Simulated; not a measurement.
# ScGa3: a closer look at a trial structure, part 2 of 3

Aim: for this structure of ScGa3, compute bands, density of states and charges, tighten the relaxation, compute its phonons and repeat the electronic structure at other levels of theory.

DFT PBE, scalar-relativistic, plane waves, PAW.

## 5. Phonons on a q mesh

input.yaml

```yaml
crystal:
  lattice:
    - [4.1219836935, 0.0, 0.0]
    - [0.0, 4.1219836935, 0.0]
    - [0.0, 0.0, 4.1219836935]
  atoms:
    - { symbol: Sc, position: [0.0, 0.0, 0.0] }
    - { symbol: Ga, position: [0.0, 0.5, 0.5] }
    - { symbol: Ga, position: [0.5, 0.0, 0.5] }
    - { symbol: Ga, position: [0.5, 0.5, 0.0] }
basis:
  ecutwfc: 420
kpoints:
  mp_grid: { grid: [12, 12, 12] }
hamiltonian:
  xc: pbe
scf:
  occupations: { method: fermi_dirac, width: 0.15 }
output:
  eigenvalues: true
phonons:
  method: dfpt
  eigenvectors: true
  qmesh: [2, 2, 2]
  temperatures: { t_max: 1000, t_step: 100 }
  qpath:
    path:
      - [[0.0, 0.0, 0.0], [0.0, 0.5, 0.0], [0.5, 0.5, 0.0], [0.0, 0.0, 0.0], [0.5, 0.5, 0.5], [0.0, 0.5, 0.0]]
      - [[0.5, 0.5, 0.5], [0.5, 0.5, 0.0]]
    npoints: 8
```

Command:

```sh
dft run input.yaml --threads 1 --pin off --max-ram 2560MiB --backend cpu --events-out ev --progress --plain --runs-dir out
```

Log:

```text
Warning: RAYON_NUM_THREADS=1 ignored (pool sized by the plan → 1); use --threads N
band count auto-derived: 31 (N_el = 50.0; filled up to band 25; 30 by the electrons, moments and atoms)
Engine: dft, x86_64-unknown-linux-gnu
Pseudopotentials: kind: paw
Pseudopotential: Sc, paw, valence charge 11, recommended cutoff 420 eV (normal), Sc.paw
Pseudopotential: Ga, paw, valence charge 13, recommended cutoff 420 eV (normal), Ga.paw
Functional definition: PBE
  parameter kappa = 0.804
  parameter beta = 0.06672455060314922
  exchange = pbe_x(kappa = kappa, mu = beta*pi^2/3)
  correlation = pbe_c(beta = beta)
Crystal: 4 atoms, lattice volume = 70.036 Å³
Basis set: ecut = 420 eV, 1357 PW (Γ), exchange–correlation on 60×60×60 points (8 copies of the dense FFT grid, shifted against one another)
Bands: 31, of which v1, the nominal top of the filled ones, is band 25 counted from 1 (24 counted from 0)
Symmetry: 48 space group operations
k-points: 84 of 1728
Non-local potential: Sc, projectors of the file, l = 0: 3, l = 1: 2, l = 2: 3, l = 3: 1
Non-local potential: Ga, projectors of the file, l = 0: 2, l = 1: 2, l = 2: 3, l = 3: 1
PAW form: soft (Blöchl's): semilocal exchange-correlation on the pseudo side does not see the compensation charge
PAW one-centre angular grid: Sc, 590 points (default); XC on 64 Gauss nodes
PAW one-centre angular grid: Ga, 590 points (default); XC on 64 Gauss nodes
Initial density: superposition of atomic densities (neutral atoms: chi_scale 0, normalization atom), corrected by the library's trained network
Initial wavefunctions: pseudopotential atomic-orbital guess
Functional: x = pbe(κ = 0.804, μ = 0.2195149727645171), c = pbe(β = 0.06672455060314922)
SCF iter   1: F=—  HF=-13486.909373 eV  |F-HF|=—  |Δ(HF+E_count)|=         —  Δρ=2.71e-3  dr2=1.41e-2  ethr=1.77e-3  ⟨swp⟩=5.6  Hψ=10484  notcnv=0
preconditioner: auto → Kerker (q_TF=auto, 2.579 Å⁻¹)  [metal: Δε(μ)=0.013 eV  Ē_g=16.133 eV  σ=0.150 eV  W_gap=0.02  n_scr=18 (ndim 8)  ℏωp=30.7 eV  f_vac=0.000  D(μ)=1.55/eV (n_scr^D=6)]
SCF iter   2: F=—  HF=-13486.907229 eV  |F-HF|=—  |Δ(HF+E_count)|=   2.14e-3  Δρ=1.52e-3  dr2=4.34e-3  ethr=2.83e-5  ⟨swp⟩=1.0  Hψ=3277  notcnv=0
SCF iter   3: F=—  HF=-13486.906275 eV  |F-HF|=—  |Δ(HF+E_count)|=   9.54e-4  Δρ=5.98e-4  dr2=6.77e-4  ethr=8.67e-6  ⟨swp⟩=2.0  Hψ=2959  notcnv=0
SCF iter   4: F=—  HF=-13486.906094 eV  |F-HF|=—  |Δ(HF+E_count)|=   1.81e-4  Δρ=1.44e-4  dr2=1.64e-5  ethr=1.35e-6  ⟨swp⟩=2.0  Hψ=3116  notcnv=0
SCF iter   5: F=—  HF=-13486.906094 eV  |F-HF|=—  |Δ(HF+E_count)|=   1.36e-7  Δρ=1.03e-4  dr2=5.26e-6  ethr=3.29e-8  ⟨swp⟩=2.0  Hψ=4401  notcnv=0
SCF iter   6: F=—  HF=-13486.906097 eV  |F-HF|=—  |Δ(HF+E_count)|=   2.95e-6  Δρ=3.60e-5  dr2=8.38e-7  ethr=1.05e-8  ⟨swp⟩=2.0  Hψ=3889  notcnv=0
SCF iter   7: F=—  HF=-13486.906093 eV  |F-HF|=—  |Δ(HF+E_count)|=   3.87e-6  Δρ=7.26e-6  dr2=4.07e-8  ethr=1.68e-9  ⟨swp⟩=2.0  Hψ=4384  notcnv=0
SCF iter   8: F=—  HF=-13486.906093 eV  |F-HF|=—  |Δ(HF+E_count)|=   8.34e-9  Δρ=1.46e-6  dr2=1.42e-9  ethr=8.14e-11  ⟨swp⟩=3.0  Hψ=5013  notcnv=0
SCF iter   9: F=—  HF=-13486.906093 eV  |F-HF|=—  |Δ(HF+E_count)|=  3.69e-10  Δρ=2.21e-7  dr2=3.46e-11  ethr=2.83e-12  ⟨swp⟩=2.0  Hψ=3024  notcnv=0
SCF iter  10: F=-13486.906093 eV  HF=-13486.906093 eV  |F-HF|=1.82e-12  |Δ(HF+E_count)|=  1.46e-11  Δρ=7.02e-8  dr2=2.80e-12  ethr=1.00e-12  ⟨swp⟩=4.9  Hψ=9998  notcnv=0
SCF 1 converged in 10 iterations: F = -13486.906093 eV  dr2 = 2.80e-12
Initial density: read from a saved state, or passed on in memory by an earlier SCF of this step, an earlier step, the calling program or the single point that the run made first
iter 1 solved again at ethr=6.96e-10 eV; its pass at ethr=3.10e-3 eV (dr2=3.48e-7 eV) is discarded
SCF iter   1: F=—  HF=-13486.906093 eV  |F-HF|=—  |Δ(HF+E_count)|=         —  Δρ=7.53e-8  dr2=2.71e-12  ethr=6.96e-10  ⟨swp⟩=3.4  Hψ=18179  notcnv=0
preconditioner: auto → Kerker (q_TF=auto, 2.579 Å⁻¹)  [metal: Δε(μ)=0.053 eV  Ē_g=16.152 eV  σ=0.150 eV  W_gap=0.09  n_scr=18 (ndim 8)  ℏωp=30.7 eV  f_vac=0.000  D(μ)=1.56/eV (n_scr^D=6)]
SCF iter   2: F=-13486.906093 eV  HF=-13486.906093 eV  |F-HF|=1.82e-12  |Δ(HF+E_count)|=   6.51e-9  Δρ=5.14e-8  dr2=1.65e-12  ethr=1.00e-12  ⟨swp⟩=5.4  Hψ=9551  notcnv=0
SCF 2 converged in 2 iterations: F = -13486.906093 eV  dr2 = 1.65e-12
phonons: the bands overlap, so this run is a metal and interpolates without the dipole-dipole term. If the crystal is really an insulator or semiconductor, its LO-TO splitting is missing
NSCF: frozen V_eff on 84 k-points
NSCF: frozen V_eff on 343 k-points
DFPT response loops at q = (0, 0, 0) (fractional): preconditioner auto → Kerker (q_TF=auto, 2.579 Å⁻¹) (partly filled bands, converged f_vac=0.000); β = 1.00, the filter's whole step (`scf.mixing.beta` (0.50) is not read by the response loops under this deck's `scf.mixing.preconditioner`; to damp them name `kerker` or `kerker_dos`, under which they read `scf.mixing.beta`, and type it under 1.00, their step now; both keys bind the ground state too); Broyden in place of MSR1
NSCF: frozen V_eff on 686 k-points
DFPT response loops at q = (0, 0, -0.5) (fractional): mixed as the last ones told, above
phonons.qmesh, q = [0.0000, 0.0000, -0.5000]: its response loops start from zero, take more passes and end by a threshold: the memory limit or budget leaves too little room for the subspace of the ground state's own states beside the solves, or none could be made (phonons.method)
NSCF: frozen V_eff on 686 k-points
DFPT response loops at q = (0, -0.5, -0.5) (fractional): mixed as the last ones told, above
phonons.qmesh, q = [0.0000, -0.5000, -0.5000]: its response loops start from zero, take more passes and end by a threshold: the memory limit or budget leaves too little room for the subspace of the ground state's own states beside the solves, or none could be made (phonons.method)
NSCF: frozen V_eff on 686 k-points
DFPT response loops at q = (-0.5, -0.5, -0.5) (fractional): mixed as the last ones told, above
phonons.qmesh, q = [-0.5000, -0.5000, -0.5000]: its response loops start from zero, take more passes and end by a threshold: the memory limit or budget leaves too little room for the subspace of the ground state's own states beside the solves, or none could be made (phonons.method)
SCF converged after 10 iterations
Free energy (F): -13486.906093 eV
Harris-Foulkes:  -13486.906093 eV  (|F-HF|=1.82e-12)
Internal energy: -13486.789527 eV  (E = F + TS)
E sigma→0 (E₀):  -13486.847810 eV
Entropy (-TS):   -0.116566 eV (-29.141 meV/atom)
Fermi energy:    11.623384 eV
--- Per-component energies (eV) ---
  E_band       = -181.934404
  E_kinetic    = 610.691022
  E_local      = -5905.126924  (includes V_loc(G=0)·N_el)
  E_nonlocal   = 1351.440664
  E_hartree    = 2703.655221
  E_xc         = -314.649963
  E_vxc        = -306.959461  (∫ρ·V_xc dr)
  E_paw        = -6915.779471  (= ΣΔE_a)
  E_vpaw       = -1339.289693  (= ΣTr[D̂ρ^β])
  E_aug_tail   = -0.000388  (compensation charges beyond the density's cutoff)
  E_ewald      = -5017.019689
  E_smearing   = -0.116566  (= −TS)
  E_closure    = 0.000000  (closes the sum)
  Σ components = -13486.906093   (vs F -13486.906093, Δ=0.00e0)
--- Band table (eV; the first three rows and the last of 84) ---
  k-point 0: bands = ["-37.7844", "-16.4556", "-16.4556", "-16.4556", "-3.4847", "-3.4621", "-3.4621", "-3.4621", "-3.3346", "-3.3346", "-3.2072", "-3.2072", "-3.2072", "-3.1512", "-3.1512", "-3.0388", "-3.0301", "-3.0301", "-3.0301", "0.7967", "8.4377", "8.4377", "9.6827", "9.6827", "9.6827", "13.2943", "13.2943", "13.2943", "14.6037", "14.9775", "14.9775"]
  k-point 1: bands = ["-37.7843", "-16.4576", "-16.4555", "-16.4555", "-3.4791", "-3.4604", "-3.4558", "-3.4558", "-3.3327", "-3.3295", "-3.2087", "-3.2067", "-3.2067", "-3.1550", "-3.1511", "-3.0423", "-3.0380", "-3.0380", "-3.0301", "0.8601", "7.8470", "8.4905", "9.7052", "9.7052", "10.1648", "13.2388", "13.2388", "13.3009", "14.5036", "14.7792", "15.1037"]
  k-point 2: bands = ["-37.7841", "-16.4629", "-16.4554", "-16.4554", "-3.4630", "-3.4558", "-3.4372", "-3.4372", "-3.3275", "-3.3146", "-3.2130", "-3.2056", "-3.2056", "-3.1662", "-3.1508", "-3.0608", "-3.0608", "-3.0526", "-3.0301", "1.0492", "6.8608", "8.6495", "9.7662", "9.7662", "10.8709", "13.1175", "13.1175", "13.3193", "13.6352", "14.9007", "15.8188"]
  k-point 83: bands = ["-37.7814", "-16.4756", "-16.4756", "-16.4756", "-3.3890", "-3.3890", "-3.3890", "-3.3800", "-3.3120", "-3.3120", "-3.3120", "-3.2048", "-3.2048", "-3.2048", "-3.1668", "-3.1668", "-3.0476", "-3.0476", "-3.0476", "5.9891", "5.9891", "5.9891", "7.2068", "8.5765", "8.5765", "8.5765", "13.8422", "14.0749", "14.0749", "15.1564", "15.1564"]
--- Phonons (Γ-DFPT): 3 representative perturbations + reference (Σ response iterations 10) ---
  ASR residual: 2.349e-3 → 0.000e0 eV/Å²; symmetrization residual: 8.845e-6 eV/Å²
  ASR residual per site (eV/Å²): 2.35e-3 3.99e-5 3.99e-5 3.99e-5
  Γ frequencies (cm⁻¹): 0.00 0.00 0.00 124.20 124.20 124.20 126.61 126.61 126.61 238.14 238.14 238.14
--- Phonons (arbitrary-q DFPT): 4 irreducible q on the 2×2×2 mesh ---
  q = [0.0000, 0.0000, 0.0000] (star 1, of the zone-centre solve; hermiticity 2.64e-6, symmetrization 4.56e-12): -0.00 -0.00 -0.00 124.20 124.20 124.20 126.61 126.61 126.61 238.14 238.14 238.14
  q = [0.0000, 0.0000, -0.5000] (star 3, 7 solved perturbations in 2107 linear systems a pass and spin channel, the states on 343 of 1728 k-point pairs; hermiticity 7.14e-6, symmetrization 3.37e-12): 91.69 91.69 96.24 96.24 124.13 143.27 149.73 149.73 151.11 195.93 222.36 222.36
  q = [0.0000, -0.5000, -0.5000] (star 3, 7 solved perturbations in 2107 linear systems a pass and spin channel, the states on 343 of 1728 k-point pairs; hermiticity 1.42e-6, symmetrization 7.24e-13): 75.06 112.06 116.58 116.58 116.92 131.77 132.47 132.47 167.86 199.76 219.92 219.92
  q = [-0.5000, -0.5000, -0.5000] (star 1, 3 solved perturbations in 735 linear systems a pass and spin channel, the states on 343 of 1728 k-point pairs; hermiticity 1.04e-5, symmetrization 9.12e-12): 50.89 50.89 112.54 112.54 112.54 115.49 115.49 115.49 153.85 247.07 247.07 247.07
  sum rule: each row above includes the acoustic sum rule's correction from the zone centre's row sums; it moved no ω² by more than (3.77 cm⁻¹)²
  mesh force constants: q→R imaginary residual 1.42e-17; ASR residual 2.349e-3 → 0.000e0 eV/Å²; symmetrization residual 5.773e-15 eV/Å²
  interpolated dispersion: 50 rows × 12 modes
  density of states and harmonic sums: on the 16×16×16 q-mesh, interpolated from the force constants of a 2×2×2 supercell (no non-analytic term)
  largest difference from the sums on the solved wave vectors: F 8.79e-2 eV, S 1.20e-4 and C_V 3.23e-5 eV/K
  zero-point energy: 0.106099 eV/cell   skipped modes (ω ≤ 0): 3   left out of the sums: 6.10e-5 of the cell's modes: C_V's classical limit lies that fraction below 3 k_B per atom; for a crystal, a wire or a layer, F and S can be off by more, and a phonons.interpolated_qmesh denser along its periods is the remedy for the sampling
```

Wall time 33 min (1 thread of AMD EPYC 7R43 (Zen 3), shared host); peak memory 1.8 GiB.

From phbands.tsv, interpolated from the 2×2×2 mesh, the frequencies at the labelled points (cm⁻¹; i: imaginary):

```
point                                     frequencies
    X     92 92 96 96 124 143 150 150 151 196 222 222
    M  75 112 117 117 117 132 132 132 168 200 220 220
    R   51 51 112 112 112 116 116 116 154 247 247 247
```

Phonon density of states in bins of 10 cm⁻¹:

| bin centre (cm⁻¹) | share of modes (%) |
| --- | --- |
| 5 | 0.0 |
| 15 | 0.1 |
| 25 | 0.2 |
| 35 | 0.3 |
| 45 | 0.6 |
| 55 | 1.2 |
| 65 | 2.5 |
| 75 | 5.7 |
| 85 | 4.1 |
| 95 | 2.4 |
| 105 | 7.7 |
| 115 | 11.6 |
| 125 | 13.7 |
| 135 | 12.5 |
| 145 | 6.0 |
| 155 | 4.8 |
| 165 | 1.5 |
| 175 | 0.0 |
| 185 | 0.0 |
| 195 | 0.1 |
| 205 | 4.2 |
| 215 | 4.6 |
| 225 | 10.5 |
| 235 | 5.0 |
| 245 | 0.6 |

phthermo.tsv, divided by the number of atoms:

```csv
T (K),F_vib (meV),S (k_B),C_V (k_B)
0,26.5,0.00,0.00
100,21.6,1.56,2.12
200,0.2,3.28,2.73
300,-33.2,4.41,2.87
400,-75.0,5.25,2.93
500,-123.1,5.90,2.95
600,-176.4,6.44,2.97
700,-234.0,6.90,2.98
800,-295.2,7.30,2.98
900,-359.6,7.65,2.99
1000,-427.0,7.97,2.99
```

(Part 2 of 3 ends here.)
